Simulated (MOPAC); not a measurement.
# PM6-D3H4X run of SnS (SMILES [S][Sn])

Aim: the adiabatic ionisation energy of SnS at PM6-D3H4X, from 2 runs. 

The calculation is run with MOPAC 23.2.5.

5 further runs of the same task are left out: 5 set aside as unsound or not needed.

**The experiment to reproduce.**

From Huber and Herzberg, Constants of Diatomic Molecules, for the gas: bond length 2.20903 Å.

How close the calculation comes is told below.

### Step 1. Starting point

SnS has 2 atoms, charge 0, and is taken as a singlet. As SMILES, `[S][Sn]`. All atoms were displaced at random from a relaxed shape. The run starts from this shape.

Bond lengths: S1–Sn2 2.213 Å.

### Step 2. A structure relaxation at PM6-D3H4X

The input, job.mop:

```
charge=0 gnorm=0.02 cycles=300 bonds disp gradients pm6-d3h4x threads=1 aux(precision=6)
job SSn

S 0.006609 1 -0.003195 1 0.013052 1
Sn -0.007479 1 -0.009803 1 2.225657 1
```

Run with:

```
$ mopac job.mop
```

job.out:

```text
MOPAC v23.2.5
PM6-D3H4X CALCULATION RESULTS
[...]
 *  GNORM      - EXIT WHEN GRADIENT NORM DROPS BELOW 0.020
[...]
           Empirical Formula: S Sn  =     2 atoms
      MOLECULAR POINT GROUP   :   C*v
[...]
 CYCLE:     1 TIME:   0.000 TIME LEFT:  2.00D  GRAD.:     1.838 HEAT:  34.03542
[...]
 CYCLE:     3 TIME:   0.000 TIME LEFT:  2.00D  GRAD.:     0.012 HEAT:  34.03378
[...]
     SCF FIELD WAS ACHIEVED
[...]
                              SUM =         34.03378 KCAL/MOL = FINAL HEAT OF FORMATION
          TOTAL ENERGY            =       -247.61685 EV
          ELECTRONIC ENERGY       =       -377.13406 EV
          CORE-CORE REPULSION     =        129.51721 EV
          COSMO AREA              =        102.75 SQUARE ANGSTROMS
          COSMO VOLUME            =         92.82 CUBIC ANGSTROMS
          GRADIENT NORM           =          0.01246          =       0.00881 PER ATOM
          IONIZATION POTENTIAL    =          9.095650 EV
          HOMO LUMO ENERGIES (EV) =         -9.096 -1.229
          NO. OF FILLED LEVELS    =          5
          MOLECULAR WEIGHT        =        150.7500         POINT GROUP:  C*v
[...]
                             CARTESIAN COORDINATES
   1    S        0.006606603    -0.003196908     0.014283764
   2   Sn       -0.007476603    -0.009801092     2.224425236
           Empirical Formula: S Sn  =     2 atoms
      MOLECULAR POINT GROUP   :   C*v
[...]
              NET ATOMIC CHARGES AND DIPOLE CONTRIBUTIONS
  ATOM NO.   TYPE          CHARGE      No. of ELECS.   s-Pop       p-Pop       d-Pop
    1          S          -0.708808        6.7088     1.96988     4.64165     0.09728
    2         Sn           0.708808        3.2912     1.87532     1.41587
 DIPOLE           X         Y         Z       TOTAL
 POINT-CHG.    -0.048    -0.022     7.525     7.525
 HYBRID         0.025     0.011    -3.848     3.848
 SUM           -0.023    -0.011     3.677     3.677
[...]
 * JOB ENDED NORMALLY *
[...]
```

Wall time 0.04 s (1 thread of Arm Neoverse V1, shared host).

The path in brief:

```
step  energy from the first frame kept (eV)  largest force (eV/Å)
   0                                 0.0000                0.0564
   1                                 0.0001                0.0923
   2                                -0.0001                0.0004
```

After the run. Bond lengths: S1–Sn2 2.210 Å.

### Step 3. The doublet cation: a structure relaxation at PM6-D3H4X

The input, job.mop:

```
CYCLES=300 DISP CHARGE=1 GNORM=0.05 UHF PM6-D3H4X AUX(PRECISION=9) THREADS=1
SSn, PM6-D3H4X

S      0.006607 +1    -0.003197 +1     0.014284 +1
Sn    -0.007477 +1    -0.009801 +1     2.224425 +1
```

Run with:

```
$ mopac job.mop
```

job.out:

```text
MOPAC v23.2.5
PM6-D3H4X CALCULATION RESULTS
[...]
 *  GNORM      - EXIT WHEN GRADIENT NORM DROPS BELOW 0.050
[...]
           Empirical Formula: S Sn  =     2 atoms
      MOLECULAR POINT GROUP   :   C*v
[...]
 CYCLE:     1 TIME:   0.008 TIME LEFT:  2.00D  GRAD.:    18.542 HEAT:  240.9515
[...]
 CYCLE:     3 TIME:   0.000 TIME LEFT:  2.00D  GRAD.:     0.001 HEAT:  240.7493
[...]
     SCF FIELD WAS ACHIEVED
[...]
                              SUM =        240.74924 KCAL/MOL = FINAL HEAT OF FORMATION
          TOTAL ENERGY            =       -238.65282 EV
          ELECTRONIC ENERGY       =       -369.64646 EV
          CORE-CORE REPULSION     =        130.99364 EV
          COSMO AREA              =        102.35 SQUARE ANGSTROMS
          COSMO VOLUME            =         92.41 CUBIC ANGSTROMS
          GRADIENT NORM           =          0.00110          =       0.00077 PER ATOM
          IONIZATION POTENTIAL    =         14.405530 EV
          ALPHA SOMO LUMO (EV)    =        -14.619 -6.261
          BETA  SOMO LUMO (EV)    =        -14.406 -8.829
          NO. OF ALPHA ELECTRONS  =          5
          NO. OF BETA  ELECTRONS  =          4
          MOLECULAR WEIGHT        =        150.7500         POINT GROUP:  C*v
[...]
                             CARTESIAN COORDINATES
   1    S        0.006558952    -0.003229681     0.029509431
   2   Sn       -0.007428952    -0.009768319     2.209199569
           Empirical Formula: S Sn  =     2 atoms
      MOLECULAR POINT GROUP   :   C*v
[...]
              NET ATOMIC CHARGES AND DIPOLE CONTRIBUTIONS
  ATOM NO.   TYPE          CHARGE      No. of ELECS.   s-Pop       p-Pop       d-Pop
    1          S          -0.367168        6.3672     1.94930     4.24646     0.17140
    2         Sn           1.367168        2.6328     1.63642     0.99641
 DIPOLE           X         Y         Z       TOTAL
 POINT-CHG.    -0.039    -0.018     6.071     6.071
 HYBRID         0.017     0.008    -2.607     2.607
 SUM           -0.022    -0.010     3.464     3.464
[...]
                    (S**2)  =    0.754353
[...]
 * JOB ENDED NORMALLY *
[...]
```

Wall time 0.04 s (1 thread of Arm Neoverse V1, shared host).

The path in brief:

```
step  energy from the first frame kept (eV)  largest force (eV/Å)
   0                                 0.0000                0.5686
   1                                -0.0087                0.0434
   2                                -0.0088                0.0000
```

After the run. Bond lengths: S1–Sn2 2.180 Å.

### Step 4. Outcome

Level: PM6-D3H4X.

```
                                                               quantity           value
                              run 1, PM6-D3H4X: total energy at the end     -9.09975 Eh
                                        run 1, PM6-D3H4X: dipole moment          3.68 D
                                          run 1, PM6-D3H4X: HOMO energy        -9.10 eV
                                          run 1, PM6-D3H4X: LUMO energy        -1.23 eV
                                        run 1, PM6-D3H4X: HOMO–LUMO gap         7.87 eV
                                          run 1, PM6-D3H4X: bond length         2.210 Å
                                    run 1, PM6-D3H4X: heat of formation   34.0 kcal/mol
                                doublet cation: total energy at the end     -8.77033 Eh
                             doublet cation: HOMO energy (over α and β)       -14.41 eV
                             doublet cation: LUMO energy (over α and β)        -8.83 eV
                                            doublet cation: bond length         2.180 Å
                                      doublet cation: heat of formation  240.7 kcal/mol
                                                   doublet cation: ⟨S²⟩           0.754
adiabatic ionisation energy (to the doublet cation, no zero-point term)        8.964 eV
```

The adiabatic ionisation energy (to the doublet cation, no zero-point term) is 8.96 eV (207 kcal/mol). The optimisation (run 1, PM6-D3H4X) took 2 steps and changed the energy by -0.000 eV. Experiment gives 2.209 Å for the bond length (Huber and Herzberg, Constants of Diatomic Molecules), so the computed value is 0.001 Å (0.1 %) too high. The optimisation (doublet cation) took 2 steps and changed the energy by -0.009 eV.
